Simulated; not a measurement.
# Ge₂P (doublet): PBE, r2SCAN, PBE0, B3LYP, r2SCANh, wB97M-V, B2PLYP over vertical spin and charge gaps, cc-pVTZ, part 2 of 3

Gaussian basis; cc-pVTZ, all electrons in the functionals, frozen cores in the correlation of double hybrids and RPA. The steps go on from the part before.

### Step 12. PBE0, charge 1, singlet

in.yaml reads:

```yaml
crystal:
  periodic: [false, false, false]
  atoms:
    - {symbol: Ge, position_ang: [0.000000, -0.197066, 1.861801]}
    - {symbol: P, position_ang: [0.000000, 0.924323, 0.000000]}
    - {symbol: Ge, position_ang: [0.000000, -0.197066, -1.861801]}
basis:
  gaussian: {orbitals: cc-pVTZ}
total_charge: 1
hamiltonian: {xc: {name: PBE0}}
output: {forces: true, orbitals: {seedname: orbitals}}
```

On the command line:

```bash
dft run in.yaml --threads 1 --pin off --events-out ev --progress --plain --max-ram 4096MiB --backend cpu
```

The log of the run, shortened:

```text
Functional definition: PBE0
  name "PBE0"
  cite "Adamo & Barone, J. Chem. Phys. 110, 6158 (1999) doi:10.1063/1.478522"
  cite "Perdew, Burke & Ernzerhof, Phys. Rev. Lett. 77, 3865 (1996) doi:10.1103/PhysRevLett.77.3865"
  parent pbe
[...]
780 factors; integrals over basis functions are off by at most 4.0e-4 eV
[...]
reference -122302.10931471 eV, -4494.5196179684 hartree; 39, 39 occupied and 81, 81 virtual orbitals, 780 factors
Total energy: -122302.10931471 eV, -4494.5196179684 hartree
Atom 0 at     0.000000    -0.197066     1.861801 Å, force     0.000000    -0.193004    -0.031107 eV/Å
Atom 1 at     0.000000     0.924323     0.000000 Å, force    -0.000000     0.386007     0.000000 eV/Å
Atom 2 at     0.000000    -0.197066    -1.861801 Å, force     0.000000    -0.193004     0.031106 eV/Å
Dipole moment:    -0.000000    -0.237646     0.000000 e Å
```

Wall time 4.6 s (1 thread of AMD EPYC 7R13, shared host); peak memory 0.26 GiB.

From charge 0, doublet: +650.5 kJ/mol.

Orbitals, density, ELF and potential are computed afterwards from the orbital file.

Frontier orbitals at PBE0/cc-pVTZ, with the share of their density that lies nearest to each atom:

```tsv
orbital	energy (eV)	lies on
HOMO	-12.45	P2 63 %; Ge1, Ge3 about 19 % each
LUMO	-8.49	Ge1, Ge3 about 46 % each; P2 7 %
```

ELF in a plane through or near 3 of the atoms.

Ten even steps from ' ' (0.00) to '@' (0.96):
```
                                                        
                        ........                        
                  ..::--==++++==--::..                  
                  ::++**########**++::                  
                ..--**##%%%%%%%%%%**--..                
              ..::++%%%%%%%%%%%%%%%%++::..              
        ........--++%%%%==....++%%%%++::........        
    --++**++==----++%%**::%%**..##%%++----==++++++--    
  ..**%%%%##--::::--####::##**..%%##::..::==##%%##**..  
  ::%%@@@@##::::--::++##==....++%%++::--::::##@@@@%%::  
  ==@@@@@@**--**++**::++########**::##==**==++@@@@@@==  
  ++@@@@@@**--**==**::==**####**==::##==**==**@@@@@@++  
  ==@@@@@@##::==++==::==++****++==::==++==--%%@@@@@@==  
  ::@@@@@@@@##==------------------------==**@@@@@@@@::  
    ##@@@@@@@@%%**++--::::::::::::--++**%%@@@@@@@@##..  
    ::**%%@@@@%%##++::..        ..::++##%%@@@@%%++::    
      ..==**##**++--                --++**##**==..      
          ..--::::..                ..::::--::          
                                                        
                                                        
```
The map spans 8.9 Å across and 6.7 Å up, centred on the molecule. Atoms in the plane (x, y in Å): Ge1 (1.9, -0.4), P2 (0.0, 0.7), Ge3 (-1.9, -0.4).

On the surface of density 0.002 e/bohr³ the electrostatic potential runs from 4.18 V near P2 to 6.46 V near Ge3.

### Step 13. PBE0, charge 1, triplet

in.yaml, as its differences from that of step 12:

```diff
@@ -9,3 +9,4 @@
 total_charge: 1
+magnetization: {spin_polarized: true, initial_magnetization: 2}
 hamiltonian: {xc: {name: PBE0}}
-output: {forces: true, orbitals: {seedname: orbitals}}
+output: {orbitals: {seedname: orbitals}}
```

On the command line:

```bash
dft run in.yaml --threads 2 --pin off --events-out ev --progress --plain --max-ram 24576MiB --backend cuda --devices 0, --max-vram 18GiB
```

The log of the run, shortened:

```text
Functional definition: PBE0
  name "PBE0"
  cite "Adamo & Barone, J. Chem. Phys. 110, 6158 (1999) doi:10.1063/1.478522"
  cite "Perdew, Burke & Ernzerhof, Phys. Rev. Lett. 77, 3865 (1996) doi:10.1103/PhysRevLett.77.3865"
  parent pbe
[...]
780 factors; integrals over basis functions are off by at most 4.0e-4 eV
[...]
mean field -122300.13338733 eV, -4494.4470039767 hartree, gradient 4.2e-6 eV, S^2 2.008364; 6 other end points of the search recorded, 0 dependent functions left out
reference -122300.13341385 eV, -4494.4470049511 hartree; 40, 38 occupied and 80, 82 virtual orbitals, 780 factors
Total energy: -122300.13341385 eV, -4494.4470049511 hartree
```

It took 15 s on 1 × H100 (card shared with other runs) with 2 threads of AMD EPYC 7R13, shared host; peak host memory 0.79 GiB.

From the report: ⟨S²⟩ of the determinant 2.008 (pure triplet: 2.00).

From charge 0, doublet: +841.2 kJ/mol.

### Step 14. B3LYP, charge 0, doublet

in.yaml, as its differences from that of step 13:

```diff
@@ -8,5 +8,3 @@
   gaussian: {orbitals: cc-pVTZ}
-total_charge: 1
-magnetization: {spin_polarized: true, initial_magnetization: 2}
-hamiltonian: {xc: {name: PBE0}}
-output: {orbitals: {seedname: orbitals}}
+magnetization: {spin_polarized: true, initial_magnetization: 1}
+hamiltonian: {xc: {name: B3LYP}}
```

The command is unchanged.

The log of the run, shortened:

```text
Functional definition: B3LYP
  name "B3LYP"
  cite "Stephens, Devlin, Chabalowski & Frisch, J. Phys. Chem. 98, 11623 (1994) doi:10.1021/j100096a001"
  cite "Becke, Phys. Rev. A 38, 3098 (1988) doi:10.1103/PhysRevA.38.3098"
  cite "Lee, Yang & Parr, Phys. Rev. B 37, 785 (1988) doi:10.1103/PhysRevB.37.785"
  cite "Vosko, Wilk & Nusair, Can. J. Phys. 58, 1200 (1980) doi:10.1139/p80-159"
[...]
780 factors; integrals over basis functions are off by at most 4.0e-4 eV
[...]
mean field -122329.64229542 eV, -4495.5314363468 hartree, gradient 6.3e-6 eV, S^2 0.779999; 9 other end points of the search recorded, 0 dependent functions left out
reference -122329.64249689 eV, -4495.5314437509 hartree; 40, 39 occupied and 80, 81 virtual orbitals, 780 factors
Total energy: -122329.64249689 eV, -4495.5314437509 hartree
```

Wall time 7 s (1 × H100 (card shared with other runs) with 2 threads of AMD EPYC 7R13, shared host); peak host memory 0.78 GiB.

From the report: ⟨S²⟩ of the determinant 0.780 (pure doublet: 0.75).

### Step 15. B3LYP, charge 0, quartet

in.yaml, as its differences from that of step 14:

```diff
@@ -8,3 +8,3 @@
   gaussian: {orbitals: cc-pVTZ}
-magnetization: {spin_polarized: true, initial_magnetization: 1}
+magnetization: {spin_polarized: true, initial_magnetization: 3}
 hamiltonian: {xc: {name: B3LYP}}
```

Launched as before.

The log of the run, shortened:

```text
Functional definition: B3LYP
  name "B3LYP"
  cite "Stephens, Devlin, Chabalowski & Frisch, J. Phys. Chem. 98, 11623 (1994) doi:10.1021/j100096a001"
  cite "Becke, Phys. Rev. A 38, 3098 (1988) doi:10.1103/PhysRevA.38.3098"
  cite "Lee, Yang & Parr, Phys. Rev. B 37, 785 (1988) doi:10.1103/PhysRevB.37.785"
  cite "Vosko, Wilk & Nusair, Can. J. Phys. 58, 1200 (1980) doi:10.1139/p80-159"
[...]
780 factors; integrals over basis functions are off by at most 4.0e-4 eV
[...]
mean field -122327.29110628 eV, -4495.4450317400 hartree, gradient 5.6e-6 eV, S^2 3.761807; 18 other end points of the search recorded, 0 dependent functions left out
reference -122327.29130864 eV, -4495.4450391763 hartree; 41, 38 occupied and 79, 82 virtual orbitals, 780 factors
Total energy: -122327.29130864 eV, -4495.4450391763 hartree
```

Run time: 28 s. Hardware: 1 × H100 (card shared with other runs) with 2 threads of AMD EPYC 7R13, shared host; peak host memory 0.78 GiB.

From the report: ⟨S²⟩ of the determinant 3.762 (pure quartet: 3.75).

From charge 0, doublet: +226.9 kJ/mol.

### Step 16. B3LYP, charge 1, singlet

in.yaml, as its differences from that of step 15:

```diff
@@ -8,3 +8,3 @@
   gaussian: {orbitals: cc-pVTZ}
-magnetization: {spin_polarized: true, initial_magnetization: 3}
+total_charge: 1
 hamiltonian: {xc: {name: B3LYP}}
```

On the command line:

```bash
dft run in.yaml --threads 1 --pin off --events-out ev --progress --plain --max-ram 4096MiB --backend cpu
```

The log of the run, shortened:

```text
Functional definition: B3LYP
  name "B3LYP"
  cite "Stephens, Devlin, Chabalowski & Frisch, J. Phys. Chem. 98, 11623 (1994) doi:10.1021/j100096a001"
  cite "Becke, Phys. Rev. A 38, 3098 (1988) doi:10.1103/PhysRevA.38.3098"
  cite "Lee, Yang & Parr, Phys. Rev. B 37, 785 (1988) doi:10.1103/PhysRevB.37.785"
  cite "Vosko, Wilk & Nusair, Can. J. Phys. 58, 1200 (1980) doi:10.1139/p80-159"
[...]
1096 factors; their error is unknown
[...]
mean field -122322.96935002 eV, -4495.2862101265 hartree, gradient 1.8e-5 eV, S^2 0.000000; 0 other end points of the search recorded, 0 dependent functions left out
reference -122322.96956533 eV, -4495.2862180393 hartree; 39, 39 occupied and 81, 81 virtual orbitals, 1096 factors
Total energy: -122322.96956533 eV, -4495.2862180393 hartree
```

It took 3.3 s on 1 thread of AMD EPYC 7R13, shared host; peak memory 0.33 GiB.

From charge 0, doublet: +643.8 kJ/mol.

### Step 17. B3LYP, charge 1, triplet

in.yaml, as its differences from that of step 16:

```diff
@@ -9,2 +9,3 @@
 total_charge: 1
+magnetization: {spin_polarized: true, initial_magnetization: 2}
 hamiltonian: {xc: {name: B3LYP}}
```

On the command line:

```bash
dft run in.yaml --threads 2 --pin off --events-out ev --progress --plain --max-ram 24576MiB --backend cuda --devices 0, --max-vram 18GiB
```

The log of the run, shortened:

```text
Functional definition: B3LYP
  name "B3LYP"
  cite "Stephens, Devlin, Chabalowski & Frisch, J. Phys. Chem. 98, 11623 (1994) doi:10.1021/j100096a001"
  cite "Becke, Phys. Rev. A 38, 3098 (1988) doi:10.1103/PhysRevA.38.3098"
  cite "Lee, Yang & Parr, Phys. Rev. B 37, 785 (1988) doi:10.1103/PhysRevB.37.785"
  cite "Vosko, Wilk & Nusair, Can. J. Phys. 58, 1200 (1980) doi:10.1139/p80-159"
[...]
780 factors; integrals over basis functions are off by at most 4.0e-4 eV
[...]
mean field -122320.90818028 eV, -4495.2104635359 hartree, gradient 1.8e-6 eV, S^2 2.005375; 18 other end points of the search recorded, 0 dependent functions left out
reference -122320.90839204 eV, -4495.2104713177 hartree; 40, 38 occupied and 80, 82 virtual orbitals, 780 factors
Total energy: -122320.90839204 eV, -4495.2104713177 hartree
```

Wall time 18 s (1 × H100 (card shared with other runs) with 2 threads of AMD EPYC 7R13, shared host); peak host memory 0.79 GiB.

From the report: ⟨S²⟩ of the determinant 2.005 (pure triplet: 2.00).

From charge 0, doublet: +842.7 kJ/mol.

### Step 18. r2SCANh, charge 0, doublet

in.yaml, as its differences from that of step 17:

```diff
@@ -8,4 +8,3 @@
   gaussian: {orbitals: cc-pVTZ}
-total_charge: 1
-magnetization: {spin_polarized: true, initial_magnetization: 2}
-hamiltonian: {xc: {name: B3LYP}}
+magnetization: {spin_polarized: true, initial_magnetization: 1}
+hamiltonian: {xc: {name: r2SCANh}}
```

Launched as before.

The log of the run, shortened:

```text
Functional definition: r2SCANh
  name "r2SCANh"
  cite "Bursch, Neugebauer, Ehlert & Grimme, J. Chem. Phys. 156, 134105 (2022) doi:10.1063/5.0086040"
  cite "Furness, Kaplan, Ning, Perdew & Sun, J. Phys. Chem. Lett. 11, 8208 (2020) doi:10.1021/acs.jpclett.0c02405"
  cite "Furness, Kaplan, Ning, Perdew & Sun, J. Phys. Chem. Lett. 11, 9248 (2020) doi:10.1021/acs.jpclett.0c03077"
  parent r2scan
[...]
780 factors; integrals over basis functions are off by at most 4.0e-4 eV
[...]
mean field -122324.85119756 eV, -4495.3553667481 hartree, gradient 1.1e-5 eV, S^2 0.811750; 9 other end points of the search recorded, 0 dependent functions left out
reference -122324.85120928 eV, -4495.3553671791 hartree; 40, 39 occupied and 80, 81 virtual orbitals, 780 factors
Total energy: -122324.85120928 eV, -4495.3553671791 hartree
```

It took 12 s on 1 × H100 (card shared with other runs) with 2 threads of AMD EPYC 7R13, shared host; peak host memory 0.81 GiB.

From the report: ⟨S²⟩ of the determinant 0.812 (pure doublet: 0.75).

### Step 19. r2SCANh, charge 1, singlet

in.yaml, as its differences from that of step 18:

```diff
@@ -8,3 +8,3 @@
   gaussian: {orbitals: cc-pVTZ}
-magnetization: {spin_polarized: true, initial_magnetization: 1}
+total_charge: 1
 hamiltonian: {xc: {name: r2SCANh}}
```

On the command line:

```bash
dft run in.yaml --threads 1 --pin off --events-out ev --progress --plain --max-ram 4096MiB --backend cpu
```

The log of the run, shortened:

```text
Functional definition: r2SCANh
  name "r2SCANh"
  cite "Bursch, Neugebauer, Ehlert & Grimme, J. Chem. Phys. 156, 134105 (2022) doi:10.1063/5.0086040"
  cite "Furness, Kaplan, Ning, Perdew & Sun, J. Phys. Chem. Lett. 11, 8208 (2020) doi:10.1021/acs.jpclett.0c02405"
  cite "Furness, Kaplan, Ning, Perdew & Sun, J. Phys. Chem. Lett. 11, 9248 (2020) doi:10.1021/acs.jpclett.0c03077"
  parent r2scan
[...]
1059 factors; their error is unknown
[...]
mean field -122317.94865336 eV, -4495.1017029276 hartree, gradient 1.3e-5 eV, S^2 0.000000; 0 other end points of the search recorded, 0 dependent functions left out
reference -122317.94866266 eV, -4495.1017032694 hartree; 39, 39 occupied and 81, 81 virtual orbitals, 1059 factors
Total energy: -122317.94866266 eV, -4495.1017032694 hartree
```

Run time: 6.5 s. Hardware: 1 thread of AMD EPYC 7R13, shared host; peak memory 0.33 GiB.

From charge 0, doublet: +666.0 kJ/mol.

### Step 20. wB97M-V, charge 0, doublet

in.yaml, as its differences from that of step 19:

```diff
@@ -8,3 +8,4 @@
   gaussian: {orbitals: cc-pVTZ}
-total_charge: 1
-hamiltonian: {xc: {name: r2SCANh}}
+magnetization: {spin_polarized: true, initial_magnetization: 1}
+hamiltonian: {xc: {name: wB97M-V}}
+output: {forces: true, orbitals: {seedname: orbitals}}
```

On the command line:

```bash
dft run in.yaml --threads 2 --pin off --events-out ev --progress --plain --max-ram 24576MiB --backend cuda --devices 0, --max-vram 18GiB
```

The log of the run:

```text
Functional definition: wB97M-V
  name "wB97M-V"
  cite "Mardirossian & Head-Gordon, J. Chem. Phys. 144, 214110 (2016) doi:10.1063/1.4952647"
  cite "Becke, J. Chem. Phys. 107, 8554 (1997) doi:10.1063/1.475007"
  cite "Vydrov & Van Voorhis, J. Chem. Phys. 133, 244103 (2010) doi:10.1063/1.3521275"
  # Of w^i u^j: cxij and so on, Table III.
  parameter omega = 0.3/bohr
  parameter cx = 0.15
  parameter cx01 = 1.007
  parameter cx10 = 0.259
  parameter css00 = 0.443
  parameter css04 = -1.437
  parameter css10 = -4.535
  parameter css20 = -3.390
  parameter css43 = 4.278
  parameter cos00 = 1.000
  parameter cos10 = 1.358
  parameter cos20 = 2.924
  parameter cos21 = -8.812
  parameter cos60 = -1.390
  parameter cos61 = 9.142
  parameter b = 6.0
  parameter c = 0.01
  gx(w, u) = 1 - cx + cx01*u + cx10*w
  gss(w, u) = css00 + css04*u^4 + css10*w + css20*w^2 + css43*w^4*u^3
  gos(w, u) = cos00 + cos10*w + (cos20 + cos21*u)*w^2 + (cos60 + cos61*u)*w^6
  exchange = spin_sum(e_x_unif_sr(omega)*gx(b97_w, b97_u_x)) + cx*exact_x_sr(omega) + exact_x_lr(omega)
  correlation = spin_sum(e_c_pw_mod_same_spin*gss(b97_w, b97_u_same))
      + integral(e_c_pw_mod_opposite_spin*gos(b97_w_opposite, b97_u_opposite)) + vv10(b, c)
780 factors; integrals over basis functions are off by at most 4.0e-4 eV
186 factors; integrals over basis functions are off by at most 5.2e-5 eV
mean field evaluation 1: about -122318.4781 eV, gradient 1.4e1 eV
mean field evaluation 2: about -122318.4421 eV, gradient 1.5e1 eV
mean field evaluation 4: about -122319.7817 eV, gradient 6.7e-1 eV
mean field evaluation 8: about -122319.8229 eV, gradient 4.2e-2 eV
mean field evaluation 16: about -122319.8230 eV, gradient 1.3e-3 eV
mean field evaluation 32: about -122319.4501 eV, gradient 2.3e0 eV
mean field -122319.82303638 eV, -4495.1705852329 hartree, gradient 1.6e-5 eV, S^2 0.819065; 4 other end points of the search recorded, 0 dependent functions left out
the calculation of the forces begins
reference -122319.82307167 eV, -4495.1705865300 hartree; 40, 39 occupied and 80, 81 virtual orbitals, 780 factors
Total energy: -122319.82307167 eV, -4495.1705865300 hartree
Atom 0 at     0.000000    -0.197066     1.861801 Å, force     0.000000     0.003389    -0.111384 eV/Å
Atom 1 at     0.000000     0.924323     0.000000 Å, force    -0.000000    -0.006779     0.000000 eV/Å
Atom 2 at     0.000000    -0.197066    -1.861801 Å, force     0.000000     0.003389     0.111384 eV/Å
Dipole moment:    -0.000000    -0.202793    -0.000000 e Å
```

Run time: 7.5 s. Hardware: 1 × H100 (card shared with other runs) with 2 threads of AMD EPYC 7R13, shared host; peak host memory 0.89 GiB.

From the report: ⟨S²⟩ of the determinant 0.819 (pure doublet: 0.75).

### Step 21. wB97M-V, charge 0, quartet

in.yaml, as its differences from that of step 20:

```diff
@@ -8,4 +8,4 @@
   gaussian: {orbitals: cc-pVTZ}
-magnetization: {spin_polarized: true, initial_magnetization: 1}
+magnetization: {spin_polarized: true, initial_magnetization: 3}
 hamiltonian: {xc: {name: wB97M-V}}
-output: {forces: true, orbitals: {seedname: orbitals}}
+output: {orbitals: {seedname: orbitals}}
```

Same command.

The log of the run, shortened:

```text
Functional definition: wB97M-V
  name "wB97M-V"
  cite "Mardirossian & Head-Gordon, J. Chem. Phys. 144, 214110 (2016) doi:10.1063/1.4952647"
  cite "Becke, J. Chem. Phys. 107, 8554 (1997) doi:10.1063/1.475007"
  cite "Vydrov & Van Voorhis, J. Chem. Phys. 133, 244103 (2010) doi:10.1063/1.3521275"
  # Of w^i u^j: cxij and so on, Table III.
[...]
  gx(w, u) = 1 - cx + cx01*u + cx10*w
[...]
780 factors; integrals over basis functions are off by at most 4.0e-4 eV
186 factors; integrals over basis functions are off by at most 5.2e-5 eV
[...]
mean field -122317.47354008 eV, -4495.0842428367 hartree, gradient 5.3e-6 eV, S^2 3.761669; 10 other end points of the search recorded, 0 dependent functions left out
reference -122317.47357445 eV, -4495.0842440996 hartree; 41, 38 occupied and 79, 82 virtual orbitals, 780 factors
Total energy: -122317.47357445 eV, -4495.0842440996 hartree
```

It took 19 s on 1 × H100 (card shared with other runs) with 2 threads of AMD EPYC 7R13, shared host; peak host memory 0.88 GiB.

From the report: ⟨S²⟩ of the determinant 3.762 (pure quartet: 3.75).

From charge 0, doublet: +226.7 kJ/mol.

(Part 2 of 3 ends here.)
